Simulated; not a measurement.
# FeSe2: one candidate of a structure search, part 2 of 2

Where does this trial cell of FeSe2 go when cell and atoms are let free?

DFT PBE, scalar-relativistic, plane waves, PAW. Earlier steps stand in the parts before.

### Step 4. Full relaxation

The end of the coarse run is made exact in the group found at a tolerance of 0.06 Å and reduced to its primitive cell.

File input.yaml:

```yaml
crystal:
  lattice:
    - [4.7772990462, 0.0, 0.0]
    - [-2.3886495231, 4.1372623355, 0.0]
    - [0.0, 0.0, 2.8464863294]
  atoms:
    - { symbol: Fe, position: [0.0, 0.0, 0.0], spin: 3.42 }
    - { symbol: Se, position: [0.3333333333, 0.6666666667, 0.5] }
    - { symbol: Se, position: [0.6666666667, 0.3333333333, 0.5] }
basis:
  ecutwfc: 420
kpoints:
  mp_grid: { grid: [12, 12, 16] }
hamiltonian:
  xc: pbe
scf:
  occupations: { method: gaussian, width: 0.1 }
output:
  forces: true
  stress: true
  eigenvalues: true
  populations: true
  write_density: true
  write_potential: true
  elf: true
  volumetric_format: npy
magnetization:
  spin_polarized: true
relax:
  adjacent_minimum: "off"
  f_tol: 0.01
  max_steps: 80
  cell: { stress_tol: 0.05 }
```

On the command line:

```console
dft run input.yaml --threads 1 --pin off --max-ram 2048MiB --backend cpu --events-out ev --progress --plain --runs-dir out
```

Log:

```text
Warning: RAYON_NUM_THREADS=1 ignored (pool sized by the plan → 1); use --threads N
Engine: dft, aarch64-unknown-linux-gnu
Pseudopotentials: kind: paw
Pseudopotential: Fe, paw, valence charge 16, recommended cutoff 420 eV (normal), Fe.paw
Pseudopotential: Se, paw, valence charge 16, recommended cutoff 420 eV (normal), Se.paw
Functional definition: PBE
  parameter kappa = 0.804
  parameter beta = 0.06672455060314922
  exchange = pbe_x(kappa = kappa, mu = beta*pi^2/3)
  correlation = pbe_c(beta = beta)
Crystal: 3 atoms, lattice volume = 56.261 Å³
Basis set: ecut = 420 eV, 1119 PW (Γ), exchange–correlation on 64×64×40 points (8 copies of the dense FFT grid, shifted against one another)
Bands: 31, of which v1, the nominal top of the filled ones, is band 24 counted from 1 (23 counted from 0)
Symmetry: 24 space group operations
Space group: P6/mmm (ITA 191), of the structure as read, at distance tolerance 3.8e-5 Å
Magnetic group: BNS 191.233 (UNI 1463), of the structure as read, at distance tolerance 3.8e-5 Å
k-points: 171 of 2304
Non-local potential: Fe, projectors of the file, l = 0: 3, l = 1: 2, l = 2: 3, l = 3: 1
Non-local potential: Se, projectors of the file, l = 0: 2, l = 1: 2, l = 2: 3, l = 3: 1
PAW form: soft (Blöchl's): semilocal exchange-correlation on the pseudo side does not see the compensation charge
PAW one-centre angular grid: Fe, 590 points (default); XC on 64 Gauss nodes
PAW one-centre angular grid: Se, 590 points (default); XC on 64 Gauss nodes
Initial density: superposition of atomic densities (chi_scale 0.1, normalization cell, long waves kept (reshape's long-wave potential 0.00 eV rms))
Starting moments: Σ|m| = 3.42 μB on 1 of 3 sites
Initial wavefunctions: pseudopotential atomic-orbital guess
Functional: x = pbe(κ = 0.804, μ = 0.2195149727645171), c = pbe(β = 0.06672455060314922)
SCF iter   1: F=—  HF=-15416.247235 eV  |F-HF|=—  |Δ(HF+E_count)|=         —  Δρ=6.81e-2 (↑4.72e-2 ↓6.81e-2)  dr2=1.09e1  dr2_m=1.10e-1  M=2.813 μB ∫|m|=2.985 μB  β_m=0.30  ethr=3.10e-3  ⟨swp⟩=4.9  Hψ=37192  notcnv=0
Mixer restart at iter 1: flushing history
preconditioner: auto → Kerker (q_TF=auto, 2.657 Å⁻¹)  [metal: Δε(μ)=0.004 eV  Ē_g=8.614 eV  σ=0.100 eV  W_gap=0.02  n_scr=14 (ndim 8)  ℏωp=22.1 eV  f_vac=0.000  D(μ)=4.59/eV (n_scr^D=56)]
spin=Collinear: Kerker preconditioning applied to the charge; magnetization (m = ρ↑ − ρ↓) channel mixes plain (no charge-response kernel on spin).
SCF iter   2: F=—  HF=-15416.690434 eV  |F-HF|=—  |Δ(HF+E_count)|=   4.43e-1  Δρ=3.01e-2 (↑1.76e-2 ↓3.01e-2)  dr2=2.89e0  dr2_m=5.09e-2  M=2.927 μB ∫|m|=3.095 μB  β_m=0.38  ethr=3.10e-3  ⟨swp⟩=3.0  Hψ=24353  notcnv=0  defer=450
SCF iter   3: F=—  HF=-15416.652682 eV  |F-HF|=—  |Δ(HF+E_count)|=   3.78e-2  Δρ=1.67e-2 (↑1.08e-2 ↓1.67e-2)  dr2=8.93e-1  dr2_m=1.89e-2  M=2.975 μB ∫|m|=3.127 μB  β_m=0.55  ethr=3.10e-3  ⟨swp⟩=2.0  Hψ=15072  notcnv=0  defer=476
SCF iter   4: F=—  HF=-15416.390153 eV  |F-HF|=—  |Δ(HF+E_count)|=   2.63e-1  Δρ=1.27e-2 (↑6.50e-3 ↓1.27e-2)  dr2=1.32e-1  dr2_m=8.48e-3  M=3.100 μB ∫|m|=3.239 μB  β_m=0.78  ethr=1.86e-3  ⟨swp⟩=2.7  Hψ=16349  notcnv=0  defer=504
SCF iter   5: F=—  HF=-15416.507499 eV  |F-HF|=—  |Δ(HF+E_count)|=         —  Δρ=8.11e-3 (↑2.80e-3 ↓8.11e-3)  dr2=2.50e-2  dr2_m=1.40e-2  M=3.184 μB ∫|m|=3.332 μB  β_m=0.78  ethr=2.75e-4  ⟨swp⟩=2.0  Hψ=16653  notcnv=0  defer=524
Mixer restart at iter 5: flushing history
SCF iter   6: F=—  HF=-15416.509930 eV  |F-HF|=—  |Δ(HF+E_count)|=   2.43e-3  Δρ=3.57e-3 (↑3.57e-3 ↓1.61e-3)  dr2=6.40e-3  dr2_m=8.37e-4  M=3.164 μB ∫|m|=3.317 μB  β_m=0.74  ethr=5.21e-5  ⟨swp⟩=2.0  Hψ=20451  notcnv=0  defer=524
SCF iter   7: F=—  HF=-15416.507579 eV  |F-HF|=—  |Δ(HF+E_count)|=   2.35e-3  Δρ=2.53e-3 (↑9.43e-4 ↓2.53e-3)  dr2=6.81e-3  dr2_m=3.72e-4  M=3.180 μB ∫|m|=3.335 μB  β_m=0.67  ethr=1.33e-5  ⟨swp⟩=2.0  Hψ=22530  notcnv=0  defer=517
SCF iter   8: F=—  HF=-15416.506799 eV  |F-HF|=—  |Δ(HF+E_count)|=   7.81e-4  Δρ=3.91e-4 (↑3.11e-4 ↓3.91e-4)  dr2=1.24e-4  dr2_m=7.77e-6  M=3.169 μB ∫|m|=3.325 μB  β_m=0.61  ethr=1.33e-5  ⟨swp⟩=2.0  Hψ=14059  notcnv=0  defer=514
SCF iter   9: F=—  HF=-15416.506786 eV  |F-HF|=—  |Δ(HF+E_count)|=   1.21e-5  Δρ=4.21e-4 (↑1.65e-4 ↓4.21e-4)  dr2=9.57e-5  dr2_m=1.50e-5  M=3.167 μB ∫|m|=3.323 μB  β_m=0.80  ethr=2.58e-7  ⟨swp⟩=2.0  Hψ=17473  notcnv=0  defer=514
SCF iter  10: F=—  HF=-15416.506827 eV  |F-HF|=—  |Δ(HF+E_count)|=   4.02e-5  Δρ=7.55e-5 (↑5.28e-5 ↓7.55e-5)  dr2=8.64e-6  dr2_m=3.44e-7  M=3.166 μB ∫|m|=3.322 μB  β_m=0.90  ethr=1.99e-7  ⟨swp⟩=2.0  Hψ=13995  notcnv=0  defer=515
SCF iter  11: F=—  HF=-15416.506827 eV  |F-HF|=—  |Δ(HF+E_count)|=   7.33e-7  Δρ=4.78e-5 (↑2.16e-5 ↓4.78e-5)  dr2=2.53e-6  dr2_m=1.19e-7  M=3.167 μB ∫|m|=3.323 μB  β_m=0.95  ethr=1.80e-8  ⟨swp⟩=2.0  Hψ=18327  notcnv=0  defer=515
SCF iter  12: F=—  HF=-15416.506827 eV  |F-HF|=—  |Δ(HF+E_count)|=   3.27e-8  Δρ=5.54e-6 (↑5.54e-6 ↓4.68e-6)  dr2=5.46e-8  dr2_m=1.19e-9  M=3.167 μB ∫|m|=3.323 μB  β_m=0.98  ethr=5.27e-9  ⟨swp⟩=2.0  Hψ=12038  notcnv=0  defer=515
SCF iter  13: F=-15416.506827 eV  HF=-15416.506827 eV  |F-HF|=4.00e-8  |Δ(HF+E_count)|=   4.79e-9  Δρ=6.90e-6 (↑1.34e-6 ↓6.90e-6)  dr2=4.59e-8  dr2_m=4.90e-9  M=3.167 μB ∫|m|=3.323 μB  ethr=1.14e-10  ⟨swp⟩=10.0  Hψ=67683  notcnv=0
SCF 1 converged in 13 iterations: F = -15416.506827 eV  dr2 = 4.59e-8
relax step   1: F+E_penalty+E_count = -15416.50682731 eV  Δ(F+E_penalty+E_count) = +0.000e0 eV  max|allowed force component| = 5.860e-17 eV/Å  Δτ_max = 0.0000 Å  P = +0.028 GPa  Ω = 56.261 Å³  (13 SCF iters, dr2 threshold 1.00e-7 eV, accepted)
[... 16 lines left out ...]
relax step   2: F+E_penalty+E_count = -15416.52269580 eV  Δ(F+E_penalty+E_count) = -1.587e-2 eV  max|allowed force component| = 1.966e-17 eV/Å  Δτ_max = 0.0000 Å  P = +0.084 GPa  Ω = 56.243 Å³  energy of the carried Pulay correction = +4.043e-6 eV  (9 SCF iters, dr2 threshold 3.00e-7 eV, accepted)
[... 13 lines left out ...]
relax step   3: F+E_penalty+E_count = -15416.52341483 eV  Δ(F+E_penalty+E_count) = -7.190e-4 eV  max|allowed force component| = 1.981e-16 eV/Å  Δτ_max = 0.0000 Å  P = -0.075 GPa  Ω = 56.338 Å³  energy of the carried Pulay correction = -1.263e-5 eV  (8 SCF iters, dr2 threshold 3.00e-7 eV, accepted)
[... 11 lines left out ...]
relax step   4: F+E_penalty+E_count = -15416.52344040 eV  Δ(F+E_penalty+E_count) = -2.557e-5 eV  max|allowed force component| = 5.243e-17 eV/Å  Δτ_max = 0.0000 Å  P = +0.003 GPa  Ω = 56.276 Å³  energy of the carried Pulay correction = -1.927e-6 eV  (7 SCF iters, dr2 threshold 2.58e-8 eV, accepted)
[... 14 lines left out ...]
relax step   5: F+E_penalty+E_count = -15416.52341998 eV  Δ(F+E_penalty+E_count) = +2.042e-5 eV  max|allowed force component| = 3.007e-17 eV/Å  Δτ_max = 0.0000 Å  P = +0.004 GPa  Ω = 56.276 Å³  stress off target by 6.85e-3 GPa  SCF on the basis re-selected at this cell (its energy is not comparable with the rows above)  (9 SCF iters)
basis re-selected at this cell: Δ(F+E_penalty+E_count) = +2.042e-5 eV, ΔP = +0.001 GPa vs the last step (what re-selecting the basis moved, of the pressure what is left beyond the Pulay correction that the steps carried, after the strain that the cell walked since its last selection, with what the two solves' SCF thresholds leave and, on support functions, any second-order correction that the steps lacked; it is no measure of the basis error at this ecutwfc). The dense FFT grid was sized anew with the basis: this SCF ran on 36×36×20 points, the steps before it on 32×32×20, so part of this shift can come from that change (see relax.cell in the input reference). This SCF's stress stands 6.85e-3 GPa from its target on what of the cell is left free (relax.cell.stress_tol is 5.00e-2 GPa) and its largest allowed force component is 3.01e-17 eV/Å (relax.f_tol is 1.00e-2 eV/Å): within both
SCF converged after 9 iterations
Magnetization: 3.1117 μB (25.5558 up, 22.4442 down)
Absolute magnetization: 3.2974 μB (∫|ρ↑−ρ↓|, with the PAW one-centre terms)
Spin contamination: 0.1956 ħ² per cell (⟨S²⟩ above its minimum at these occupations)
Per-site moments (μB) at R_I (Å): [(3.097893314954538, 1.1498229587955353), (-0.0012436752929323722, 1.1498229587955353), (-0.0012436752929323122, 1.1498229587955353)]
Free energy (F): -15416.523420 eV
Harris-Foulkes:  -15416.523420 eV  (|F-HF|=1.27e-11)
Internal energy: -15416.509735 eV  (E = F + TS)
E sigma→0 (E₀):  -15416.516578 eV
Entropy (-TS):   -0.013685 eV (-4.562 meV/atom)
Fermi energy:    12.396782 eV
--- Per-component energies (eV) ---
  E_band       = -981.303220
  E_kinetic    = 577.998554
  E_local      = -6649.772008  (includes V_loc(G=0)·N_el)
  E_nonlocal   = -958.008617
  E_hartree    = 3132.564848
  E_xc         = -321.974969
  E_vxc        = -342.309548  (∫ρ·V_xc dr)
  E_paw        = -5196.699272  (= ΣΔE_a)
  E_vpaw       = 125.659271  (= ΣTr[D̂ρ^β])
  E_aug_tail   = -0.000371  (compensation charges beyond the density's cutoff)
  E_ewald      = -6000.617901
  E_smearing   = -0.013685  (= −TS)
  E_closure    = -0.000000  (closes the sum)
  Σ components = -15416.523420   (vs F -15416.523420, Δ=0.00e0)
--- Forces (eV/Å), atoms counted from 1 ---
  atom   1  Fe     0.00000000     0.00000000     0.00000000
  atom   2  Se    -0.00000000     0.00000000    -0.00000000
  atom   3  Se     0.00000000    -0.00000000     0.00000000
  max |Σ_I F_I| component: 2.31e-17 eV/Å
--- Stress (GPa, compression-positive) ---
        0.002719       0.000000      -0.000000
        0.000000       0.002719      -0.000000
       -0.000000       0.000000       0.006853
  P = ⅓ Tr σ = 0.0041 GPa (0.041 kbar)
--- Band table (eV; the first three rows and the last of 342) ---
  k-point 0 ↑: bands = ["-76.6748", "-42.8484", "-42.8484", "-42.4979", "-36.3537", "-36.3423", "-36.3337", "-36.3337", "-36.3305", "-36.3305", "-36.3256", "-36.3256", "-36.3231", "-36.3231", "-3.9398", "-0.3213", "6.1724", "6.1724", "8.8130", "9.5015", "9.5015", "9.7952", "9.7952", "10.1340", "10.1340", "11.6056", "13.8370", "16.2211", "20.3080", "20.3080", "20.3552"]
[... 3 lines left out ...]
--- Relaxed structure (4 steps of the walk, 4 accepted, 1 SCFs on fresh bases) ---
  F+E_penalty+E_count = -15416.52341998 eV   max|allowed force component| = 3.007e-17 eV/Å   (the final SCF, on the basis selected at the relaxed cell)
  cell:  # Å, volume = 56.2761 Å³
    - [4.828288791398365, -3.841858508255877e-33, 8.898891592636984e-19]
    - [-2.4141443956991826, 4.181420750158649, -4.449445796318498e-19]
    - [5.302279179142989e-19, -5.007444015582267e-34, 2.7874495970800854]
  atoms:
    - { symbol: Fe, position: [-2.762538797083123e-34, -2.0689257648204593e-35, 0.0] }
    - { symbol: Se, position: [0.33333333333333337, 0.6666666666666667, 0.5] }
    - { symbol: Se, position: [0.6666666666666665, 0.33333333333333337, 0.5] }
--- Löwdin populations: 3 sites ---
  site symbol       q [e]    m [muB]
     0     Fe     15.3704     3.1401
     1     Se     16.1736    -0.0020
     2     Se     16.1736    -0.0020
  spilling = 0.005884 (of n_electrons = 48.000000)
```

Wall time 3 min (1 thread of Arm Neoverse V2, shared host); peak memory 0.68 GiB.

Step by step:

| step | E - E(step 1) (eV/cell) | largest force component (eV/Å) | pressure (GPa) | volume (Å³) |
| --- | --- | --- | --- | --- |
| 1 | 0.0000 | 0.0000 | 0.03 | 56.26 |
| 2 | -0.0159 | 0.0000 | 0.08 | 56.24 |
| 3 | -0.0166 | 0.0000 | -0.08 | 56.34 |
| 4 | -0.0166 | 0.0000 | 0.00 | 56.28 |
| 5 | -0.0166 | 0.0000 | 0.00 | 56.28 |

Step 1 is the start. Step 5 repeats the geometry before it on a plane-wave basis chosen anew for that cell, so its energy need not be comparable with the rows above.

|  | before | after | change |
| --- | --- | --- | --- |
| a (Å) | 4.777 | 4.828 | +1.1 % |
| b (Å) | 4.777 | 4.828 | +1.1 % |
| c (Å) | 2.846 | 2.787 | -2.1 % |
| volume (Å³/atom) | 18.75 | 18.76 | 0.0 % |
| shortest distance (Å) | 2.758 | 2.787 | +1.1 % |
| space group (0.01 Å) | P6/mmm | P6/mmm | same |

The run keeps the 24 symmetry operations of the start, so it could not have lowered the symmetry.

Per atom:

```tsv
atom	moment in the atom's sphere (μB)	Löwdin electrons
Fe1	3.10	15.37
Se2	0.00	16.17
Se3	0.00	16.17
```

The Löwdin counts miss 0.28 of the 48 electrons, which the atomic orbitals do not span, so they are no charges.

Density in a lattice plane of the grid's cell (edges 4.83 and 4.83 Å, at 0.500 of the third edge), which holds Se.

Values in e/Å³, 12 rows by 12 columns:
```
 0.20  0.14  0.13  0.18  0.32  0.46  0.46  0.31  0.18  0.13  0.14  0.19
 0.13  0.13  0.20  0.46  1.11  1.77  1.00  0.45  0.20  0.13  0.13  0.14
 0.12  0.18  0.46  2.15 11.92 10.87  1.87  0.45  0.18  0.12  0.13  0.13
 0.17  0.32  1.11 11.92 39.10 12.50  1.15  0.32  0.18  0.18  0.20  0.18
 0.24  0.46  1.77 10.87 12.50  2.17  0.48  0.26  0.32  0.45  0.45  0.31
 0.29  0.46  1.00  1.87  1.15  0.48  0.31  0.48  1.15  1.87  1.00  0.46
 0.24  0.31  0.45  0.45  0.32  0.26  0.48  2.17 12.50 10.87  1.77  0.46
 0.17  0.18  0.20  0.18  0.18  0.32  1.15 12.50 39.10 11.92  1.11  0.32
 0.12  0.13  0.13  0.12  0.18  0.45  1.87 10.87 11.92  2.15  0.46  0.18
 0.13  0.14  0.13  0.13  0.20  0.45  1.00  1.77  1.11  0.46  0.20  0.13
 0.20  0.19  0.14  0.13  0.18  0.31  0.46  0.46  0.32  0.18  0.13  0.14
 0.23  0.20  0.13  0.12  0.17  0.24  0.29  0.24  0.17  0.12  0.13  0.20
```
Columns run along the first of these edges and rows up along the second, over one cell in 12 and 12 even steps from the bottom left corner. Atoms in the plane (fractional): Se at (0.33, 0.67), Se at (0.67, 0.33).

ELF in the same plane.

Ten even steps from ' ' (0.18) to '@' (0.78):
```
--::....    ..::::--========--::..      ..::::--
::....  ..::==++**####%%####**++--..    ....::::
..    ..--++##%%@@@@@@@@@@@@%%**==..      ......
    ..--**%%@@@@@@%%%%@@@@@@@@##==..            
    ::**%%@@@@##++==++##@@@@%%**::              
  ..==##@@@@##--  ..==##@@@@##==..  ....::::..  
..::++%%@@%%==    ::++%%@@##==::..::==++++==--..
..--**@@@@##==::--**%%@@##==::::==**##%%%%##++::
::--##@@@@%%####%%@@@@##==::--++##@@@@@@@@%%**--
::--**@@@@@@@@@@@@%%**==::==**%%@@@@@@@@@@@@**--
::--**%%@@@@@@@@##++--::==##@@@@%%####%%@@@@##--
..::++##%%%%##**==::::==##@@%%**--::==##@@@@**--
....--==++++==::..::==##@@%%++::    ==%%@@%%++::
    ..::::....  ..==##@@@@##==..  --##@@@@##==..
                ::**%%@@@@##++==++##@@@@%%**::  
              ..==##@@@@@@@@%%%%@@@@@@%%**--..  
........      ..==**%%@@@@@@@@@@@@%%##++--..    
::::::....    ..--++**####%%####**++==::..  ....
----::::..      ..::--========--::::..    ....::
----::..          ....::::::....          ..::--
```
Columns run along the first of these edges and rows up along the second, over one cell in 24 and 20 even steps from the bottom left corner. Atoms in the plane (fractional): Se at (0.33, 0.67), Se at (0.67, 0.33).

Both are smooth fields of the valence electrons: close to the nuclei they are not physical.

Spin density (up less down) in a lattice plane of the grid's cell (edges 4.83 and 4.83 Å, at 0.500 of the third edge), which holds Se.

Ten even steps from '0' (-0.02 e/Å³) to '9' (0.01 e/Å³):
```
124555556789987555555421
345554446799875444555433
555443346899754344555545
554433346887533344555555
554433456665433445555555
555555555555545555544445
566777654577766655433445
788998656799887664333456
999987556899998764334578
999864446899999864446899
987543346789999865578999
765433346678899765689988
554433455666777545677766
554444555554555555555555
555555554433456665433445
555555544333578864333445
554555544345799864334455
333455544457899764445554
112455555578998765555542
003455555689998655555430
```
Columns run along the first of these edges and rows up along the second, over one cell in 24 and 20 even steps from the bottom left corner. Atoms in the plane (fractional): Se at (0.33, 0.67), Se at (0.67, 0.33).

The highest ELF values outside the cores: 0.79 in the shell around Se, 0.8 Å from Se.

### Step 5. Summary of results

The summary covers parts 1 to 2. Changes of volume or cell count from the first structure of part 1.

```
                              quantity                                                                       value
symmetry at the end (tolerance 0.05 Å)                                                space group P6/mmm (No. 191)
                     conventional cell  a = 4.828 Å, b = 4.828 Å, c = 2.787 Å, α = 90.00°, β = 90.00°, γ = 120.00°
                                volume                                                               18.76 Å³/atom
              energy over the elements                                                               +0.71 eV/atom
                       gap on the mesh                                                                none (metal)
                          total moment                                                                3.11 μB/cell
```

**Reading.** The space group P6/mmm (No. 191) is kept, and the volume per atom shrinks by 16.5 % from the first guess. The formation energy is positive, so the separate elements lie lower. No finished test with a distortion of lower symmetry is shown, so the end may be a saddle point. With one magnetic atom in the cell only ferromagnetic order fits, and no U was applied, so an antiferromagnetic state was not tested. Without a U such compounds often come out metallic though many are antiferromagnetic insulators. Other magnetic orders were not searched.
